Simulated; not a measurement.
# VN2: a relaxation, part 2 of 2

Aim: relax the cell and atoms of VN2.

DFT PBEsol, scalar-relativistic, plane waves, PAW. The steps go on from the part before.

## 4. Relaxing cell and atoms

Input file input.yaml:

```yaml
crystal:
  lattice:
    - [-2.1277737171, 2.1277737171, 2.4631892457]
    - [2.1277737171, -2.1277737171, 2.4631892457]
    - [2.1277737171, 2.1277737171, -2.4631892457]
  atoms:
    - { symbol: V, position: [0.25, 0.25, 0.0] }
    - { symbol: V, position: [0.75, 0.75, 0.0] }
    - { symbol: "N", position: [0.1142592876, 0.6142592876, 0.7285185752] }
    - { symbol: "N", position: [0.6142592876, 0.8857407124, 0.5] }
    - { symbol: "N", position: [0.8857407124, 0.3857407124, 0.2714814248] }
    - { symbol: "N", position: [0.3857407124, 0.1142592876, 0.5] }
basis:
  ecutwfc: 420
kpoints:
  mp_grid: { grid: [12, 12, 12] }
hamiltonian:
  xc: pbesol
scf:
  occupations: { method: gaussian, width: 0.1 }
output:
  forces: true
  stress: true
  eigenvalues: true
relax:
  adjacent_minimum: "off"
  f_tol: 0.005
  max_steps: 80
  cell: { stress_tol: 0.05 }
```

Run with:

```console
> dft run input.yaml --threads 1 --pin off --max-ram 2560MiB --backend cpu --events-out ev --progress --plain --runs-dir out
```

Standard output:

```text
Warning: RAYON_NUM_THREADS=1 ignored (pool sized by the plan → 1); use --threads N
Engine: dft, x86_64-unknown-linux-gnu
Pseudopotentials: kind: paw
Pseudopotential: V, paw, valence charge 13, recommended cutoff 420 eV (normal), V.paw
Pseudopotential: N, paw, valence charge 5, recommended cutoff 420 eV (normal), N.paw
Functional definition: PBEsol
  exchange = pbesol_x
  correlation = pbesol_c
Crystal: 6 atoms, lattice volume = 44.608 Å³
Basis set: ecut = 420 eV, 873 PW (Γ), exchange–correlation on 54×54×54 points (8 copies of the dense FFT grid, shifted against one another)
Bands: 29, of which v1, the nominal top of the filled ones, is band 23 counted from 1 (22 counted from 0)
Symmetry: 16 space group operations
Space group: I4/mcm (ITA 140), of the structure as read, at distance tolerance 3.5e-5 Å
k-points: 163 of 1728
Non-local potential: V, projectors of the file, l = 0: 3, l = 1: 2, l = 2: 3, l = 3: 1
Non-local potential: N, projectors of the file, l = 0: 2, l = 1: 2, l = 2: 1
PAW form: soft (Blöchl's): semilocal exchange-correlation on the pseudo side does not see the compensation charge
PAW frozen core: V, regenerated for the run's functional, and the local potential with it (the file was generated under x = pbe(κ = 0.804, μ = 0.2195149727645171), c = pbe(β = 0.06672455060314922))
PAW frozen core: N, regenerated for the run's functional, and the local potential with it (the file was generated under x = pbe(κ = 0.804, μ = 0.2195149727645171), c = pbe(β = 0.06672455060314922))
PAW one-centre angular grid: V, 590 points (default); XC on 64 Gauss nodes
PAW one-centre angular grid: N, 110 points (default); XC on 64 Gauss nodes
Initial density: superposition of atomic densities (neutral atoms: chi_scale 0, normalization atom), corrected by the library's trained network
Initial wavefunctions: pseudopotential atomic-orbital guess
Functional: x = pbesol(κ = 0.804, μ = 0.12345679012345678), c = pbesol(β = 0.046)
SCF iter   1: F=—  HF=-7287.840634 eV  |F-HF|=—  |Δ(HF+E_count)|=         —  Δρ=2.11e-2  dr2=1.31e-1  ethr=1.77e-3  ⟨swp⟩=5.4  Hψ=17954  notcnv=0
preconditioner: auto → Kerker (q_TF=auto, 2.742 Å⁻¹)  [metal: Δε(μ)=0.009 eV  Ē_g=9.626 eV  σ=0.100 eV  W_gap=0.05  n_scr=14 (ndim 8)  ℏωp=30.5 eV  f_vac=0.000  D(μ)=2.25/eV (n_scr^D=18)]
SCF iter   2: F=—  HF=-7287.814798 eV  |F-HF|=—  |Δ(HF+E_count)|=   2.58e-2  Δρ=1.01e-2  dr2=3.15e-2  ethr=2.85e-4  ⟨swp⟩=1.8  Hψ=6314  notcnv=0  defer=6
SCF iter   3: F=—  HF=-7287.807989 eV  |F-HF|=—  |Δ(HF+E_count)|=   6.81e-3  Δρ=1.39e-3  dr2=6.45e-4  ethr=6.84e-5  ⟨swp⟩=2.1  Hψ=6527  notcnv=0  defer=8
SCF iter   4: F=—  HF=-7287.807823 eV  |F-HF|=—  |Δ(HF+E_count)|=   1.66e-4  Δρ=2.42e-4  dr2=2.32e-5  ethr=1.40e-6  ⟨swp⟩=2.2  Hψ=6972  notcnv=0  defer=8
SCF iter   5: F=—  HF=-7287.807814 eV  |F-HF|=—  |Δ(HF+E_count)|=   8.76e-6  Δρ=5.95e-5  dr2=1.43e-6  ethr=5.05e-8  ⟨swp⟩=2.7  Hψ=6943  notcnv=0  defer=52
SCF iter   6: F=-7287.807814 eV  HF=-7287.807814 eV  |F-HF|=1.98e-8  |Δ(HF+E_count)|=   2.82e-7  Δρ=1.34e-5  dr2=5.43e-8  ethr=2.17e-10  ⟨swp⟩=8.5  Hψ=19808  notcnv=0
SCF 1 converged in 6 iterations: F = -7287.807814 eV  dr2 = 5.43e-8
relax step   1: F+E_penalty+E_count = -7287.80781395 eV  Δ(F+E_penalty+E_count) = +0.000e0 eV  max|allowed force component| = 7.816e-3 eV/Å  Δτ_max = 0.0000 Å  P = -0.119 GPa  Ω = 44.608 Å³  (6 SCF iters, dr2 threshold 1.00e-7 eV, accepted)
Crystal: 6 atoms, lattice volume = 44.595 Å³
Initial density: handed on by an earlier stage of this run
Initial wavefunctions: those handed on with the density
iter 1 solved again at ethr=4.66e-7 eV; its pass at ethr=3.10e-3 eV (dr2=2.14e-4 eV) is discarded
SCF iter   1: F=—  HF=-7287.808911 eV  |F-HF|=—  |Δ(HF+E_count)|=         —  Δρ=9.72e-4  dr2=2.38e-4  ethr=4.66e-7  ⟨swp⟩=2.3  Hψ=25256  notcnv=0
preconditioner: auto → Kerker (q_TF=auto, 2.742 Å⁻¹)  [metal: Δε(μ)=0.010 eV  Ē_g=9.665 eV  σ=0.100 eV  W_gap=0.06  n_scr=14 (ndim 8)  ℏωp=30.5 eV  f_vac=0.000  D(μ)=2.41/eV (n_scr^D=18)]
SCF iter   2: F=—  HF=-7287.808845 eV  |F-HF|=—  |Δ(HF+E_count)|=   6.53e-5  Δρ=4.97e-4  dr2=7.96e-5  ethr=4.66e-7  ⟨swp⟩=1.1  Hψ=4745  notcnv=0
SCF iter   3: F=—  HF=-7287.808819 eV  |F-HF|=—  |Δ(HF+E_count)|=   2.57e-5  Δρ=1.01e-4  dr2=5.04e-6  ethr=1.73e-7  ⟨swp⟩=2.4  Hψ=7086  notcnv=0
iter 4 did not close the SCF: its close was put off for the readings that it lacked (scf_convergence_deferred on its scf_iter line)
SCF iter   4: F=-7287.808818 eV  HF=-7287.808818 eV  |F-HF|=1.33e-7  |Δ(HF+E_count)|=   1.75e-6  Δρ=2.33e-5  dr2=2.39e-7  ethr=1.10e-8  ⟨swp⟩=2.7  Hψ=7625  notcnv=0
iter 5 did not close the SCF: its close was put off for the readings that it lacked (scf_convergence_deferred on its scf_iter line)
SCF iter   5: F=-7287.808818 eV  HF=-7287.808818 eV  |F-HF|=6.81e-9  |Δ(HF+E_count)|=   4.13e-8  Δρ=6.90e-6  dr2=1.36e-8  ethr=5.19e-10  ⟨swp⟩=2.2  Hψ=6745  notcnv=0
SCF iter   6: F=-7287.808818 eV  HF=-7287.808818 eV  |F-HF|=2.17e-10  |Δ(HF+E_count)|=   2.00e-9  Δρ=1.37e-6  dr2=6.76e-10  ethr=2.95e-11  ⟨swp⟩=1.0  Hψ=13437  notcnv=0
SCF 2 converged in 6 iterations: F = -7287.808818 eV  dr2 = 6.76e-10
relax step   2: F+E_penalty+E_count = -7287.80881766 eV  Δ(F+E_penalty+E_count) = -1.004e-3 eV  max|allowed force component| = 2.201e-2 eV/Å  Δτ_max = 0.0007 Å  P = -0.094 GPa  Ω = 44.595 Å³  energy of the carried Pulay correction = +6.692e-5 eV  (6 SCF iters, dr2 threshold 6.00e-7 eV, accepted)
Crystal: 6 atoms, lattice volume = 44.583 Å³
iter 1 solved again at ethr=6.71e-9 eV; its pass at ethr=3.10e-3 eV (dr2=3.09e-6 eV) is discarded
SCF iter   1: F=—  HF=-7287.808923 eV  |F-HF|=—  |Δ(HF+E_count)|=         —  Δρ=1.14e-4  dr2=3.54e-6  ethr=6.71e-9  ⟨swp⟩=2.2  Hψ=24913  notcnv=0
preconditioner: auto → Kerker (q_TF=auto, 2.743 Å⁻¹)  [metal: Δε(μ)=0.008 eV  Ē_g=9.666 eV  σ=0.100 eV  W_gap=0.05  n_scr=14 (ndim 8)  ℏωp=30.5 eV  f_vac=0.000  D(μ)=2.42/eV (n_scr^D=18)]
SCF iter   2: F=—  HF=-7287.808920 eV  |F-HF|=—  |Δ(HF+E_count)|=   2.85e-6  Δρ=5.89e-5  dr2=1.20e-6  ethr=6.71e-9  ⟨swp⟩=1.1  Hψ=4939  notcnv=0
iter 3 did not close the SCF: its close was put off for the readings that it lacked (scf_convergence_deferred on its scf_iter line)
SCF iter   3: F=-7287.808920 eV  HF=-7287.808920 eV  |F-HF|=3.75e-8  |Δ(HF+E_count)|=   3.66e-7  Δρ=1.11e-5  dr2=6.16e-8  ethr=2.60e-9  ⟨swp⟩=2.1  Hψ=6750  notcnv=0
iter 4 did not close the SCF: its close was put off for the readings that it lacked (scf_convergence_deferred on its scf_iter line)
SCF iter   4: F=-7287.808920 eV  HF=-7287.808920 eV  |F-HF|=2.63e-9  |Δ(HF+E_count)|=   2.22e-8  Δρ=2.97e-6  dr2=4.42e-9  ethr=1.34e-10  ⟨swp⟩=2.1  Hψ=6773  notcnv=0
iter 5 did not close the SCF: its close was put off for the readings that it lacked (scf_convergence_deferred on its scf_iter line)
SCF iter   5: F=-7287.808920 eV  HF=-7287.808920 eV  |F-HF|=7.64e-11  |Δ(HF+E_count)|=  7.06e-10  Δρ=8.18e-7  dr2=1.96e-10  ethr=9.61e-12  ⟨swp⟩=2.1  Hψ=6219  notcnv=0
SCF iter   6: F=-7287.808920 eV  HF=-7287.808920 eV  |F-HF|=9.09e-13  |Δ(HF+E_count)|=  2.18e-11  Δρ=1.53e-7  dr2=7.76e-12  ethr=1.00e-12  ⟨swp⟩=1.0  Hψ=10988  notcnv=0
SCF 3 converged in 6 iterations: F = -7287.808920 eV  dr2 = 7.76e-12
relax step   3: F+E_penalty+E_count = -7287.80891973 eV  Δ(F+E_penalty+E_count) = -1.021e-4 eV  max|allowed force component| = 1.497e-2 eV/Å  Δτ_max = 0.0002 Å  P = -0.028 GPa  Ω = 44.583 Å³  energy of the carried Pulay correction = +1.335e-4 eV  (6 SCF iters, dr2 threshold 1.55e-7 eV, accepted)
[... 11 lines left out ...]
relax step   4: F+E_penalty+E_count = -7287.80897954 eV  Δ(F+E_penalty+E_count) = -5.982e-5 eV  max|allowed force component| = 6.566e-4 eV/Å  Δτ_max = 0.0004 Å  P = -0.021 GPa  Ω = 44.576 Å³  energy of the carried Pulay correction = +1.736e-4 eV  (6 SCF iters, dr2 threshold 1.40e-8 eV, accepted)
[... 14 lines left out ...]
relax step   5: F+E_penalty+E_count = -7287.80865519 eV  Δ(F+E_penalty+E_count) = +3.243e-4 eV  max|allowed force component| = 6.130e-4 eV/Å  Δτ_max = 0.0000 Å  P = -0.029 GPa  Ω = 44.576 Å³  stress off target by 6.37e-2 GPa  SCF on the basis re-selected at this cell (its energy is not comparable with the rows above)  (7 SCF iters)
[... 14 lines left out ...]
relax step   6: F+E_penalty+E_count = -7287.80867915 eV  Δ(F+E_penalty+E_count) = -2.395e-5 eV  max|allowed force component| = 2.902e-4 eV/Å  Δτ_max = 0.0000 Å  P = +0.018 GPa  Ω = 44.571 Å³  energy of the carried Pulay correction = +2.190e-5 eV  (6 SCF iters, dr2 threshold 1.01e-8 eV, accepted)
iter 1 solved again at ethr=3.81e-8 eV; its pass at ethr=3.10e-3 eV (dr2=1.75e-5 eV) is discarded
SCF iter   1: F=—  HF=-7287.808662 eV  |F-HF|=—  |Δ(HF+E_count)|=         —  Δρ=1.67e-6  dr2=1.80e-10  ethr=3.81e-8  ⟨swp⟩=3.8  Hψ=31028  notcnv=0
eigensolver tolerance schedule: the retry pair's looser diagonalisation over-reported the residual by 97076.67 of it (diagonalisation noise at an unbounded share of the residual, at the tolerance the schedule requests for it); recorded, not acted on — ethr = c·dr2/N_el stays at c = 1.0e-1
SCF iter   2: F=—  HF=-7287.808659 eV  |F-HF|=—  |Δ(HF+E_count)|=   3.50e-6  Δρ=8.61e-7  dr2=3.59e-11  ethr=1.00e-12  ⟨swp⟩=3.6  Hψ=10534  notcnv=0
iter 3 did not close the SCF: its close was put off for the readings that it lacked (scf_convergence_deferred on its scf_iter line)
SCF iter   3: F=-7287.808659 eV  HF=-7287.808659 eV  |F-HF|=1.27e-11  |Δ(HF+E_count)|=  7.00e-11  Δρ=3.45e-7  dr2=7.38e-12  ethr=1.00e-12  ⟨swp⟩=1.0  Hψ=4727  notcnv=0
iter 4 did not close the SCF: its close was put off for the readings that it lacked (scf_convergence_deferred on its scf_iter line)
SCF iter   4: F=-7287.808659 eV  HF=-7287.808659 eV  |F-HF|=0.00e0  |Δ(HF+E_count)|=  1.27e-11  Δρ=3.13e-8  dr2=1.13e-13  ethr=1.00e-12  ⟨swp⟩=1.0  Hψ=4727  notcnv=0
iter 5 did not close the SCF: its close was put off for the readings that it lacked (scf_convergence_deferred on its scf_iter line)
SCF iter   5: F=-7287.808659 eV  HF=-7287.808659 eV  |F-HF|=0.00e0  |Δ(HF+E_count)|=  1.82e-12  Δρ=5.86e-9  dr2=4.77e-15  ethr=1.00e-12  ⟨swp⟩=1.0  Hψ=4727  notcnv=0
iter 6 did not close the SCF: its close was put off for the readings that it lacked (scf_convergence_deferred on its scf_iter line)
SCF iter   6: F=-7287.808659 eV  HF=-7287.808659 eV  |F-HF|=9.09e-13  |Δ(HF+E_count)|=    0.00e0  Δρ=1.64e-9  dr2=1.19e-15  ethr=1.00e-12  ⟨swp⟩=1.0  Hψ=4727  notcnv=0
SCF iter   7: F=-7287.808659 eV  HF=-7287.808659 eV  |F-HF|=1.82e-12  |Δ(HF+E_count)|=  9.09e-13  Δρ=5.08e-10  dr2=8.88e-17  ethr=1.00e-12  ⟨swp⟩=1.4  Hψ=10212  notcnv=0
SCF 7 converged in 7 iterations: F = -7287.808659 eV  dr2 = 8.88e-17
relax step   7: F+E_penalty+E_count = -7287.80865885 eV  Δ(F+E_penalty+E_count) = +2.030e-5 eV  max|allowed force component| = 2.911e-4 eV/Å  Δτ_max = 0.0000 Å  P = +0.018 GPa  Ω = 44.571 Å³  stress off target by 1.99e-2 GPa  SCF on the basis re-selected at this cell (its energy is not comparable with the rows above)  (7 SCF iters)
basis re-selected at this cell: Δ(F+E_penalty+E_count) = +2.030e-5 eV, ΔP = -0.000 GPa vs the last step (what re-selecting the basis moved, of the pressure what is left beyond the Pulay correction that the steps carried, after the strain that the cell walked since its last selection, with what the two solves' SCF thresholds leave and, on support functions, any second-order correction that the steps lacked; it is no measure of the basis error at this ecutwfc). This SCF's stress stands 1.99e-2 GPa from its target on what of the cell is left free (relax.cell.stress_tol is 5.00e-2 GPa) and its largest allowed force component is 2.91e-4 eV/Å (relax.f_tol is 5.00e-3 eV/Å): within both
SCF converged after 7 iterations
Free energy (F): -7287.808659 eV
Harris-Foulkes:  -7287.808659 eV  (|F-HF|=1.82e-12)
Internal energy: -7287.796558 eV  (E = F + TS)
E sigma→0 (E₀):  -7287.802608 eV
Entropy (-TS):   -0.012101 eV (-2.017 meV/atom)
Fermi energy:    17.990974 eV
--- Per-component energies (eV) ---
  E_band       = -157.190501
  E_kinetic    = 1203.747464
  E_local      = -2144.658885  (includes V_loc(G=0)·N_el)
  E_nonlocal   = 90.679633
  E_hartree    = 899.417667
  E_xc         = -500.307071
  E_vxc        = -638.264172  (∫ρ·V_xc dr)
  E_paw        = -2660.193853  (= ΣΔE_a)
  E_vpaw       = -467.530739  (= ΣTr[D̂ρ^β])
  E_aug_tail   = 0.000866  (compensation charges beyond the density's cutoff)
  E_ewald      = -4176.894131
  E_core_change = 0.411753  (= ΣΔE_core)
  E_smearing   = -0.012101  (= −TS)
  E_closure    = -0.000000  (closes the sum)
  Σ components = -7287.808659   (vs F -7287.808659, Δ=0.00e0)
--- Forces (eV/Å), atoms counted from 1 ---
  atom   1  V     -0.00000000     0.00000000     0.00000000
  atom   2  V      0.00000000     0.00000000     0.00000000
  atom   3  N      0.00029108     0.00029108     0.00000000
  atom   4  N     -0.00029108     0.00029108    -0.00000000
  atom   5  N     -0.00029108    -0.00029108     0.00000000
  atom   6  N      0.00029108    -0.00029108    -0.00000000
  max |Σ_I F_I| component: 6.94e-18 eV/Å
--- Stress (GPa, compression-positive) ---
        0.019873       0.000000       0.000000
        0.000000       0.019873       0.000000
        0.000000       0.000000       0.015119
  P = ⅓ Tr σ = 0.0183 GPa (0.183 kbar)
--- Band table (eV; the first three rows and the last of 163) ---
  k-point 0: bands = ["-47.3646", "-47.1708", "-21.6386", "-21.3277", "-21.3277", "-21.3206", "-21.3206", "-20.6429", "-4.2961", "-1.1842", "4.7175", "4.7175", "8.8812", "9.1998", "9.4812", "11.0801", "11.0801", "14.0399", "14.6275", "14.8836", "15.1829", "15.2684", "15.2684", "18.7892", "18.9466", "18.9466", "19.4038", "20.0660", "20.3094"]
  k-point 1: bands = ["-47.3634", "-47.1718", "-21.6414", "-21.3360", "-21.3294", "-21.3192", "-21.3169", "-20.6418", "-4.2278", "-1.2642", "4.7684", "4.8395", "8.6685", "8.9049", "9.4118", "11.0390", "11.8136", "13.9497", "14.4963", "14.8940", "15.0354", "15.2589", "15.3014", "18.6745", "18.9279", "19.0925", "19.2583", "20.1983", "20.3070"]
  k-point 2: bands = ["-47.3601", "-47.1746", "-21.6490", "-21.3778", "-21.3341", "-21.3153", "-21.2874", "-20.6390", "-4.0326", "-1.4660", "4.9105", "5.0219", "7.8676", "8.9697", "9.6181", "10.9339", "12.8614", "13.7451", "14.1513", "14.4709", "14.9356", "15.3319", "15.4749", "18.6208", "18.8481", "18.9777", "19.1966", "20.3046", "20.5158"]
  k-point 162: bands = ["-47.3291", "-47.2015", "-21.7302", "-21.5044", "-21.5044", "-21.1817", "-21.1817", "-20.6127", "-2.6648", "-2.3654", "4.9178", "4.9178", "7.1833", "10.2630", "10.2630", "11.1553", "11.2390", "11.5159", "13.1022", "15.7947", "15.7947", "17.7082", "17.7781", "17.8173", "17.9432", "18.0191", "19.9691", "19.9691", "19.9872"]
--- Relaxed structure (5 steps of the walk, 5 accepted, 2 SCFs on fresh bases) ---
  F+E_penalty+E_count = -7287.80865885 eV   max|allowed force component| = 2.911e-4 eV/Å   (the final SCF, on the basis selected at the relaxed cell)
  cell:  # Å, volume = 44.5710 Å³
    - [-2.1303226045434105, 2.1303226045434105, 2.455281462463517]
    - [2.1303226045434105, -2.1303226045434105, 2.455281462463517]
    - [2.1303226045434105, 2.1303226045434105, -2.455281462463517]
  atoms:
    - { symbol: V, position: [0.25, 0.25, 1.1710308133246337e-20] }
    - { symbol: V, position: [0.7499999999999999, 0.7499999999999999, 1.1710308133246332e-20] }
    - { symbol: N, position: [0.11426084210389495, 0.6142608421038951, 0.72852168420779] }
    - { symbol: N, position: [0.614260842103895, 0.8857391578961049, 0.5000000000000001] }
    - { symbol: N, position: [0.885739157896105, 0.385739157896105, 0.27147831579221005] }
    - { symbol: N, position: [0.38573915789610513, 0.11426084210389499, 0.5000000000000001] }
```

Wall time 38 s (1 thread of Intel Xeon 6975P-C (Granite Rapids), shared host); peak memory 0.51 GiB.

Step by step:

```
step  energy from step 1 (eV/cell)  largest force component (eV/Å)  pressure (GPa)  volume (Å³)
   1                        0.0000                          0.0078           -0.12        44.61
   2                       -0.0010                          0.0220           -0.09        44.60
   3                       -0.0011                          0.0150           -0.03        44.58
   4                       -0.0012                          0.0007           -0.02        44.58
   5                       -0.0008                          0.0006           -0.03        44.58
   6                       -0.0009                          0.0003            0.02        44.57
   7                       -0.0008                          0.0003            0.02        44.57
```

Step 1 is the start. Steps 5, 7 each repeat the geometry before them on a plane-wave basis chosen anew, so the energy can jump there without any move.

Lengths and angles in the start's conventional setting:

|  | before | after | change |
| --- | --- | --- | --- |
| a (Å) | 4.256 | 4.261 | +0.1 % |
| b (Å) | 4.256 | 4.261 | +0.1 % |
| c (Å) | 4.926 | 4.911 | -0.3 % |
| volume (Å³/atom) | 7.43 | 7.43 | -0.1 % |
| shortest distance (Å) | 1.375 | 1.377 | +0.1 % |
| space group (0.01 Å) | I4/mcm | I4/mcm | same |

The run keeps the 16 symmetry operations of the start, so it could not have lowered the symmetry.

## 5. What came out

This closing draws on all 2 parts. Changes of volume or cell count from the first structure of part 1.

```
                                                               quantity                                                                      value
                                            relaxed cell (conventional)  a = 4.261 Å, b = 4.261 Å, c = 4.911 Å, α = 90.00°, β = 90.00°, γ = 90.00°
                                                   space group (0.01 Å)                                                           I4/mcm (No. 140)
                                                                 volume                                                               7.43 Å³/atom
formation energy (elements from runs with the same settings, not shown)                                                              -0.56 eV/atom
                                                        gap on the mesh                                                               none (metal)
```

**Reading.** The cell shrank by 3.3 % in volume on relaxing. That is more than thermal expansion of the reported cell explains.
